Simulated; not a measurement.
# CsHS: a trial structure relaxed, part 3 of 3

Aim: relax CsHS from this start, structure listed in a database for this formula (I4/m, No. 87), and see where it ends.

DFT PBEsol, scalar-relativistic, plane waves, PAW.

### 4 The relaxation

File input.yaml:

```yaml
crystal:
  lattice:
    - [-4.0257679426, 4.0257679426, 4.5224001845]
    - [4.0257679426, -4.0257679426, 4.5224001845]
    - [4.0257679426, 4.0257679426, -4.5224001845]
  atoms:
    - { symbol: Cs, position: [0.25, 0.75, 0.5] }
    - { symbol: Cs, position: [0.2727699936, 0.2727699936, 0.0] }
    - { symbol: Cs, position: [0.7272300064, 0.7272300064, 0.0] }
    - { symbol: Cs, position: [0.75, 0.25, 0.5] }
    - { symbol: H, position: [0.0720508123, 0.2363166291, 0.3083674415] }
    - { symbol: H, position: [0.2363166291, 0.9279491877, 0.1642658168] }
    - { symbol: H, position: [0.7636833709, 0.0720508123, 0.8357341832] }
    - { symbol: H, position: [0.9279491877, 0.7636833709, 0.6916325585] }
    - { symbol: S, position: [0.2347683211, 0.7565510335, 0.9913193546] }
    - { symbol: S, position: [0.2434489665, 0.2347683211, 0.4782172876] }
    - { symbol: S, position: [0.7565510335, 0.7652316789, 0.5217827124] }
    - { symbol: S, position: [0.7652316789, 0.2434489665, 0.0086806454] }
basis:
  ecutwfc: 420
kpoints:
  mp_grid: { grid: [4, 4, 4] }
hamiltonian:
  xc: pbesol
scf:
  occupations: { method: gaussian, width: 0.02 }
output:
  forces: true
  stress: true
  eigenvalues: true
relax:
  adjacent_minimum: "off"
  f_tol: 0.01
  max_steps: 80
  cell: { stress_tol: 0.05 }
```

Started as:

```sh
dft run input.yaml --threads 1 --pin off --max-ram 2560MiB --backend cpu --events-out ev --progress --plain --runs-dir out
```

The program printed:

```text
Warning: RAYON_NUM_THREADS=1 ignored (pool sized by the plan → 1); use --threads N
Engine: dft, aarch64-unknown-linux-gnu
Pseudopotentials: kind: paw
Pseudopotential: Cs, paw, valence charge 9, recommended cutoff 420 eV (normal), Cs.paw
Pseudopotential: H, paw, valence charge 1, recommended cutoff 420 eV (normal), H.paw
Pseudopotential: S, paw, valence charge 6, recommended cutoff 420 eV (normal), S.paw
Functional definition: PBEsol
  exchange = pbesol_x
  correlation = pbesol_c
Crystal: 12 atoms, lattice volume = 293.175 Å³
Basis set: ecut = 420 eV, 5723 PW (Γ), exchange–correlation on 100×100×100 points (8 copies of the dense FFT grid, shifted against one another)
Bands: 44, of which v1, the nominal top of the filled ones, is band 32 counted from 1 (31 counted from 0)
Symmetry: 8 space group operations
Space group: I4/m (ITA 87), of the structure as read, at distance tolerance 6.6e-5 Å
k-points: 14 of 64
Non-local potential: Cs, projectors of the file, l = 0: 3, l = 1: 2, l = 2: 2, l = 3: 2
Non-local potential: H, projectors of the file, l = 0: 2, l = 1: 1
Non-local potential: S, projectors of the file, l = 0: 2, l = 1: 2, l = 2: 2
PAW form: soft (Blöchl's): semilocal exchange-correlation on the pseudo side does not see the compensation charge
PAW frozen core: Cs, regenerated for the run's functional, and the local potential with it (the file was generated under x = pbe(κ = 0.804, μ = 0.2195149727645171), c = pbe(β = 0.06672455060314922))
PAW frozen core: S, regenerated for the run's functional, and the local potential with it (the file was generated under x = pbe(κ = 0.804, μ = 0.2195149727645171), c = pbe(β = 0.06672455060314922))
PAW one-centre angular grid: Cs, 194 points (default); XC on 64 Gauss nodes
PAW one-centre angular grid: H, 110 points (default); XC on 64 Gauss nodes
PAW one-centre angular grid: S, 110 points (default); XC on 64 Gauss nodes
Initial density: superposition of atomic densities (neutral atoms: chi_scale 0, normalization atom), corrected by the library's trained network
Initial wavefunctions: pseudopotential atomic-orbital guess
Functional: x = pbesol(κ = 0.804, μ = 0.12345679012345678), c = pbesol(β = 0.046)
SCF iter   1: F=—  HF=-25955.175974 eV  |F-HF|=—  |Δ(HF+E_count)|=         —  Δρ=3.94e-3  dr2=6.08e-2  ethr=1.77e-3  ⟨swp⟩=11.3  Hψ=3727  notcnv=0  defer=6
preconditioner: auto → Resta (q_TF=auto, 2.117 Å⁻¹)  ε∞=3.3  [insulator: Δε(μ)=3.268 eV  Ē_g=10.800 eV  σ=0.020 eV  W_gap=1.00  n_scr=50 (ndim 8)  ℏωp=16.2 eV  f_vac=0.000  D(μ)=0.00/eV (n_scr^D=0)  ε∞_Penn≈3.3]
SCF iter   2: F=—  HF=-25955.162691 eV  |F-HF|=—  |Δ(HF+E_count)|=   1.33e-2  Δρ=1.86e-3  dr2=1.14e-2  ethr=9.50e-5  ⟨swp⟩=2.9  Hψ=1314  notcnv=0  defer=70
SCF iter   3: F=—  HF=-25955.161504 eV  |F-HF|=—  |Δ(HF+E_count)|=   1.19e-3  Δρ=3.65e-4  dr2=3.57e-4  ethr=1.78e-5  ⟨swp⟩=2.3  Hψ=1019  notcnv=0  defer=70
SCF iter   4: F=—  HF=-25955.161683 eV  |F-HF|=—  |Δ(HF+E_count)|=   1.79e-4  Δρ=7.69e-5  dr2=3.26e-5  ethr=5.58e-7  ⟨swp⟩=2.7  Hψ=1007  notcnv=0  defer=70
SCF iter   5: F=—  HF=-25955.161614 eV  |F-HF|=—  |Δ(HF+E_count)|=   6.85e-5  Δρ=2.42e-5  dr2=1.86e-6  ethr=5.09e-8  ⟨swp⟩=2.9  Hψ=975  notcnv=0  defer=70
SCF iter   6: F=-25955.161616 eV  HF=-25955.161616 eV  |F-HF|=1.04e-7  |Δ(HF+E_count)|=   2.08e-6  Δρ=5.17e-6  dr2=9.26e-8  ethr=1.56e-10  ⟨swp⟩=12.5  Hψ=3583  notcnv=0
SCF 1 converged in 6 iterations: F = -25955.161616 eV  dr2 = 9.26e-8
relax step   1: F+E_penalty+E_count = -25955.16161620 eV  Δ(F+E_penalty+E_count) = +0.000e0 eV  max|allowed force component| = 1.538e-2 eV/Å  Δτ_max = 0.0000 Å  P = +0.017 GPa  Ω = 293.175 Å³  (6 SCF iters, dr2 threshold 1.00e-7 eV, accepted)
Crystal: 12 atoms, lattice volume = 293.312 Å³
Basis set: ecut = 420 eV, 5739 PW (Γ), exchange–correlation on 100×100×100 points (8 copies of the dense FFT grid, shifted against one another)
Initial density: handed on by an earlier stage of this run
Initial wavefunctions: those handed on with the density
iter 1 solved again at ethr=4.74e-7 eV; its pass at ethr=3.10e-3 eV (dr2=3.04e-4 eV) is discarded
SCF iter   1: F=—  HF=-25955.162037 eV  |F-HF|=—  |Δ(HF+E_count)|=         —  Δρ=3.68e-4  dr2=2.89e-4  ethr=4.74e-7  ⟨swp⟩=3.6  Hψ=3052  notcnv=0  defer=1
preconditioner: auto → Resta (q_TF=auto, 2.117 Å⁻¹)  ε∞=3.2  [insulator: Δε(μ)=3.333 eV  Ē_g=10.820 eV  σ=0.020 eV  W_gap=1.00  n_scr=50 (ndim 8)  ℏωp=16.2 eV  f_vac=0.000  D(μ)=0.00/eV (n_scr^D=0)  ε∞_Penn≈3.2]
SCF iter   2: F=—  HF=-25955.161980 eV  |F-HF|=—  |Δ(HF+E_count)|=   5.67e-5  Δρ=1.86e-4  dr2=8.59e-5  ethr=4.51e-7  ⟨swp⟩=1.1  Hψ=618  notcnv=0
SCF iter   3: F=—  HF=-25955.161944 eV  |F-HF|=—  |Δ(HF+E_count)|=   3.55e-5  Δρ=1.88e-5  dr2=2.23e-6  ethr=1.34e-7  ⟨swp⟩=2.0  Hψ=860  notcnv=0
SCF iter   4: F=—  HF=-25955.161874 eV  |F-HF|=—  |Δ(HF+E_count)|=   7.00e-5  Δρ=6.88e-6  dr2=2.62e-7  ethr=3.48e-9  ⟨swp⟩=2.3  Hψ=895  notcnv=0
SCF iter   5: F=—  HF=-25955.161874 eV  |F-HF|=—  |Δ(HF+E_count)|=   2.02e-8  Δρ=2.00e-6  dr2=2.02e-8  ethr=4.10e-10  ⟨swp⟩=2.1  Hψ=964  notcnv=0
SCF iter   6: F=-25955.161874 eV  HF=-25955.161874 eV  |F-HF|=7.68e-10  |Δ(HF+E_count)|=   1.33e-9  Δρ=5.65e-7  dr2=9.78e-10  ethr=2.31e-11  ⟨swp⟩=9.5  Hψ=2937  notcnv=0
SCF 2 converged in 6 iterations: F = -25955.161874 eV  dr2 = 9.78e-10
relax step   2: F+E_penalty+E_count = -25955.16187437 eV  Δ(F+E_penalty+E_count) = -2.582e-4 eV  max|allowed force component| = 1.107e-2 eV/Å  Δτ_max = 0.0064 Å  P = -0.006 GPa  Ω = 293.312 Å³  energy of the carried Pulay correction = -2.249e-5 eV  (6 SCF iters, dr2 threshold 1.48e-8 eV, accepted)
Crystal: 12 atoms, lattice volume = 293.302 Å³
iter 1 solved again at ethr=9.18e-8 eV; its pass at ethr=3.10e-3 eV (dr2=5.88e-5 eV) is discarded
SCF iter   1: F=—  HF=-25955.162010 eV  |F-HF|=—  |Δ(HF+E_count)|=         —  Δρ=1.77e-4  dr2=5.30e-5  ethr=9.18e-8  ⟨swp⟩=3.1  Hψ=2528  notcnv=0
preconditioner: auto → Resta (q_TF=auto, 2.117 Å⁻¹)  ε∞=3.2  [insulator: Δε(μ)=3.336 eV  Ē_g=10.820 eV  σ=0.020 eV  W_gap=1.00  n_scr=50 (ndim 8)  ℏωp=16.2 eV  f_vac=0.000  D(μ)=0.00/eV (n_scr^D=0)  ε∞_Penn≈3.2]
SCF iter   2: F=—  HF=-25955.161986 eV  |F-HF|=—  |Δ(HF+E_count)|=   2.41e-5  Δρ=9.02e-5  dr2=1.19e-5  ethr=8.29e-8  ⟨swp⟩=1.4  Hψ=727  notcnv=0
SCF iter   3: F=—  HF=-25955.161980 eV  |F-HF|=—  |Δ(HF+E_count)|=   5.69e-6  Δρ=8.45e-6  dr2=1.98e-7  ethr=1.86e-8  ⟨swp⟩=2.9  Hψ=1063  notcnv=0
SCF iter   4: F=—  HF=-25955.161915 eV  |F-HF|=—  |Δ(HF+E_count)|=   6.53e-5  Δρ=1.82e-6  dr2=1.59e-8  ethr=3.09e-10  ⟨swp⟩=2.6  Hψ=1024  notcnv=0
SCF iter   5: F=-25955.161915 eV  HF=-25955.161915 eV  |F-HF|=8.00e-11  |Δ(HF+E_count)|=   5.92e-9  Δρ=3.80e-7  dr2=6.21e-10  ethr=1.20e-11  ⟨swp⟩=7.6  Hψ=2664  notcnv=0
SCF 3 converged in 5 iterations: F = -25955.161915 eV  dr2 = 6.21e-10
relax step   3: F+E_penalty+E_count = -25955.16191463 eV  Δ(F+E_penalty+E_count) = -4.026e-5 eV  max|allowed force component| = 3.642e-3 eV/Å  Δτ_max = 0.0023 Å  P = -0.002 GPa  Ω = 293.302 Å³  energy of the carried Pulay correction = -2.087e-5 eV  (5 SCF iters, dr2 threshold 7.67e-9 eV, accepted)
Initial wavefunctions: pseudopotential atomic-orbital guess (no wavefunctions were taken with the density)
iter 1 solved again at ethr=2.78e-7 eV; its pass at ethr=3.10e-3 eV (dr2=1.78e-4 eV) is discarded
SCF iter   1: F=—  HF=-25955.162005 eV  |F-HF|=—  |Δ(HF+E_count)|=         —  Δρ=1.37e-5  dr2=1.32e-8  ethr=2.78e-7  ⟨swp⟩=3.9  Hψ=5805  notcnv=0
eigensolver tolerance schedule: the retry pair's looser diagonalisation over-reported the residual by 13489.09 of it (diagonalisation noise at an unbounded share of the residual, at the tolerance the schedule requests for it); recorded, not acted on — ethr = c·dr2/N_el stays at c = 1.0e-1
preconditioner: auto → Resta (q_TF=auto, 2.117 Å⁻¹)  ε∞=3.2  [insulator: Δε(μ)=3.336 eV  Ē_g=10.821 eV  σ=0.020 eV  W_gap=1.00  n_scr=50 (ndim 8)  ℏωp=16.2 eV  f_vac=0.000  D(μ)=0.00/eV (n_scr^D=0)  ε∞_Penn≈3.2]
SCF iter   2: F=—  HF=-25955.161924 eV  |F-HF|=—  |Δ(HF+E_count)|=   8.07e-5  Δρ=6.92e-6  dr2=4.34e-9  ethr=2.06e-11  ⟨swp⟩=3.5  Hψ=1516  notcnv=0
SCF iter   3: F=—  HF=-25955.161926 eV  |F-HF|=—  |Δ(HF+E_count)|=   1.33e-6  Δρ=1.94e-6  dr2=3.67e-10  ethr=6.78e-12  ⟨swp⟩=2.0  Hψ=950  notcnv=0
SCF iter   4: F=-25955.161926 eV  HF=-25955.161926 eV  |F-HF|=2.91e-11  |Δ(HF+E_count)|=   1.14e-7  Δρ=1.25e-7  dr2=5.38e-11  ethr=1.00e-12  ⟨swp⟩=7.1  Hψ=2455  notcnv=0
SCF 4 converged in 4 iterations: F = -25955.161926 eV  dr2 = 5.38e-11
relax step   4: F+E_penalty+E_count = -25955.16192569 eV  Δ(F+E_penalty+E_count) = -1.107e-5 eV  max|allowed force component| = 3.645e-3 eV/Å  Δτ_max = 0.0000 Å  P = -0.002 GPa  Ω = 293.302 Å³  stress off target by 5.64e-3 GPa  SCF on the basis re-selected at this cell (its energy is not comparable with the rows above)  (4 SCF iters)
basis re-selected at this cell: Δ(F+E_penalty+E_count) = -1.107e-5 eV, ΔP = +0.000 GPa vs the last step (what re-selecting the basis moved, of the pressure what is left beyond the Pulay correction that the steps carried, after the strain that the cell walked since its last selection, with what the two solves' SCF thresholds leave and, on support functions, any second-order correction that the steps lacked; it is no measure of the basis error at this ecutwfc). This SCF's stress stands 5.64e-3 GPa from its target on what of the cell is left free (relax.cell.stress_tol is 5.00e-2 GPa) and its largest allowed force component is 3.64e-3 eV/Å (relax.f_tol is 1.00e-2 eV/Å): within both
SCF converged after 4 iterations
Free energy (F): -25955.161926 eV
Harris-Foulkes:  -25955.161926 eV  (|F-HF|=2.91e-11)
Internal energy: -25955.161926 eV  (E = F + TS)
E sigma→0 (E₀):  -25955.161926 eV
Fermi energy:    5.752232 eV
--- Per-component energies (eV) ---
  E_band       = -207.260436
  E_kinetic    = 1051.892824
  E_local      = -1365.372958  (includes V_loc(G=0)·N_el)
  E_nonlocal   = 245.088592
  E_hartree    = 437.188642
  E_xc         = -1113.632371
  E_vxc        = -904.085688  (∫ρ·V_xc dr)
  E_paw        = -22272.636836  (= ΣΔE_a)
  E_vpaw       = -109.155981  (= ΣTr[D̂ρ^β])
  E_aug_tail   = -0.004445  (compensation charges beyond the density's cutoff)
  E_ewald      = -2938.509811
  E_core_change = 0.824437  (= ΣΔE_core)
  E_smearing   = -0.000000  (= −TS)
  E_closure    = -0.000000  (closes the sum)
  Σ components = -25955.161926   (vs F -25955.161926, Δ=0.00e0)
--- Forces (eV/Å), atoms counted from 1 ---
  atom   1  Cs     0.00000000     0.00000000     0.00000000
  atom   2  Cs     0.00000000     0.00000000     0.00062058
  atom   3  Cs    -0.00000000     0.00000000    -0.00062058
  atom   4  Cs     0.00000000     0.00000000     0.00000000
  atom   5  H      0.00025252     0.00234372     0.00000000
  atom   6  H     -0.00234372     0.00025252     0.00000000
  atom   7  H      0.00234372    -0.00025252     0.00000000
  atom   8  H     -0.00025252    -0.00234372     0.00000000
  atom   9  S      0.00364483     0.00112543    -0.00000000
  atom  10  S      0.00112543    -0.00364483    -0.00000000
  atom  11  S     -0.00112543     0.00364483     0.00000000
  atom  12  S     -0.00364483    -0.00112543    -0.00000000
  max |Σ_I F_I| component: 3.42e-18 eV/Å
--- Stress (GPa, compression-positive) ---
       -0.005639       0.000000       0.000000
       -0.000000      -0.005639       0.000000
        0.000000       0.000000       0.005191
  P = ⅓ Tr σ = -0.0020 GPa (-0.020 kbar)
--- Band table (eV; the first three rows and the last of 14) ---
  k-point 0: bands = ["-16.4748", "-16.3484", "-16.3267", "-16.2824", "-7.5437", "-7.2353", "-7.2353", "-6.9429", "-3.8551", "-3.8551", "-3.8135", "-3.8135", "-3.6890", "-3.6401", "-3.1738", "-2.8710", "-2.8710", "-2.8578", "-2.6668", "-2.6668", "0.3050", "0.5145", "0.5145", "0.6472", "3.7611", "3.7611", "3.9468", "3.9468", "3.9500", "3.9579", "3.9991", "4.0842", "7.4203", "7.6408", "7.8799", "8.1748", "8.1748", "8.2033", "8.3579", "8.3745", "8.4237", "9.6374", "9.6374", "10.7215"]
  k-point 1: bands = ["-16.4472", "-16.3495", "-16.3278", "-16.3085", "-7.5579", "-7.2721", "-7.2608", "-6.9989", "-3.7073", "-3.6883", "-3.6861", "-3.5810", "-3.5774", "-3.4937", "-3.1205", "-3.0296", "-2.9255", "-2.9113", "-2.8403", "-2.8277", "0.1822", "0.3714", "0.4664", "0.6150", "3.5370", "3.5441", "3.6172", "3.7126", "3.7216", "3.7603", "3.9184", "3.9651", "8.0264", "8.0737", "8.5815", "8.6113", "8.6441", "8.9002", "8.9752", "8.9899", "9.1641", "9.8495", "10.3206", "10.7898"]
  k-point 2: bands = ["-16.3959", "-16.3585", "-16.3505", "-16.3289", "-7.5659", "-7.3253", "-7.2863", "-7.0370", "-3.4830", "-3.4327", "-3.3635", "-3.3479", "-3.3219", "-3.3193", "-3.2285", "-3.2121", "-3.1606", "-3.1261", "-3.0056", "-2.9866", "0.0439", "0.2459", "0.4253", "0.5375", "3.3417", "3.3601", "3.3643", "3.4999", "3.5246", "3.5992", "3.8398", "3.8489", "8.9130", "9.0406", "9.3928", "9.4022", "9.6893", "9.7029", "9.7620", "9.9760", "10.0554", "10.2029", "10.3538", "10.4364"]
  k-point 13: bands = ["-16.4292", "-16.3924", "-16.3549", "-16.2508", "-7.7101", "-7.4061", "-7.4061", "-6.8793", "-3.6065", "-3.6065", "-3.5082", "-3.5082", "-3.3379", "-3.1657", "-2.9905", "-2.9809", "-2.7755", "-2.7755", "-2.7193", "-2.7193", "-0.2377", "0.0408", "0.0408", "0.1391", "2.6877", "2.9676", "3.5578", "3.5578", "3.5986", "3.6177", "3.6279", "3.6279", "8.4109", "8.8479", "8.9535", "9.0924", "9.0924", "9.1310", "9.7220", "10.2335", "10.7973", "11.1374", "11.1374", "11.1503"]
--- Relaxed structure (3 steps of the walk, 3 accepted, 1 SCFs on fresh bases) ---
  F+E_penalty+E_count = -25955.16192569 eV   max|allowed force component| = 3.645e-3 eV/Å   (the final SCF, on the basis selected at the relaxed cell)
  cell:  # Å, volume = 293.3020 Å³
    - [-4.0285544421757065, 4.0285544421757065, 4.5181071105710915]
    - [4.0285544421757065, -4.0285544421757065, 4.5181071105710915]
    - [4.0285544421757065, 4.0285544421757065, -4.5181071105710915]
  atoms:
    - { symbol: Cs, position: [0.25, 0.75, 0.5] }
    - { symbol: Cs, position: [0.2731129855757051, 0.2731129855757051, -6.732890394728603e-21] }
    - { symbol: Cs, position: [0.7268870144242949, 0.7268870144242949, -6.732890394728639e-21] }
    - { symbol: Cs, position: [0.75, 0.25, 0.5] }
    - { symbol: H, position: [0.07217386681651942, 0.23590913665169624, 0.30808300346821565] }
    - { symbol: H, position: [0.23590913665169622, 0.9278261331834806, 0.16373526983517683] }
    - { symbol: H, position: [0.7640908633483039, 0.07217386681651947, 0.8362647301648233] }
    - { symbol: H, position: [0.9278261331834806, 0.7640908633483039, 0.6919169965317845] }
    - { symbol: S, position: [0.23546110030145415, 0.7565220448632204, 0.9919831451646748] }
    - { symbol: S, position: [0.24347795513677964, 0.23546110030145423, 0.4789390554382339] }
    - { symbol: S, position: [0.7565220448632204, 0.7645388996985458, 0.5210609445617662] }
    - { symbol: S, position: [0.7645388996985458, 0.2434779551367796, 0.008016854835325382] }
```

It took 63 s on 1 thread of Arm Neoverse V1, shared host; peak memory 0.56 GiB.

Step by step:

```
step  E - E(step 1) (eV/cell)  largest force component (eV/Å)  pressure (GPa)  volume (Å³)
   1                   0.0000                          0.0154            0.02       293.17
   2                  -0.0003                          0.0111           -0.01       293.31
   3                  -0.0003                          0.0036            0.00       293.30
   4                  -0.0003                          0.0036            0.00       293.30
```

Step 1 is the start. Step 4 repeats the geometry before it on a plane-wave basis chosen anew for that cell, so its energy need not be comparable with the rows above.

Lengths and angles in the start's conventional setting:

|  | before | after | change |
| --- | --- | --- | --- |
| a (Å) | 8.052 | 8.057 | +0.1 % |
| b (Å) | 8.052 | 8.057 | +0.1 % |
| c (Å) | 9.045 | 9.036 | -0.1 % |
| volume (Å³/atom) | 24.43 | 24.44 | 0.0 % |
| shortest distance (Å) | 1.380 | 1.380 | 0.0 % |
| space group (0.01 Å) | I4/m | I4/m | same |

Forces and stress were held to the start's 8 operations: a distortion of lower symmetry was not tested.

### 5 Results

This closing draws on all 3 parts. Changes of volume or cell count from the first structure of part 1.

Formation energies count from the elements, computed with the same settings in runs not shown here.

| quantity | value |
| --- | --- |
| cell (conventional) | a = 8.057 Å, b = 8.057 Å, c = 9.036 Å, α = 90.00°, β = 90.00°, γ = 90.00° |
| space group | I4/m (No. 87) |
| volume | 24.44 Å³/atom |
| gap on the mesh | 3.34 eV |
| formation energy from the elements | -0.832 eV/atom |

**Reading.** The space group stayed I4/m, and from the first guess the volume went from 26.36 to 24.44 Å³/atom. With -0.83 eV/atom it lies under the elements, which doesn't yet make it stable against other compounds of them.

These are semilocal Kohn-Sham gaps, which aren't the measured quantity. Such gaps usually fall short of the measured ones.
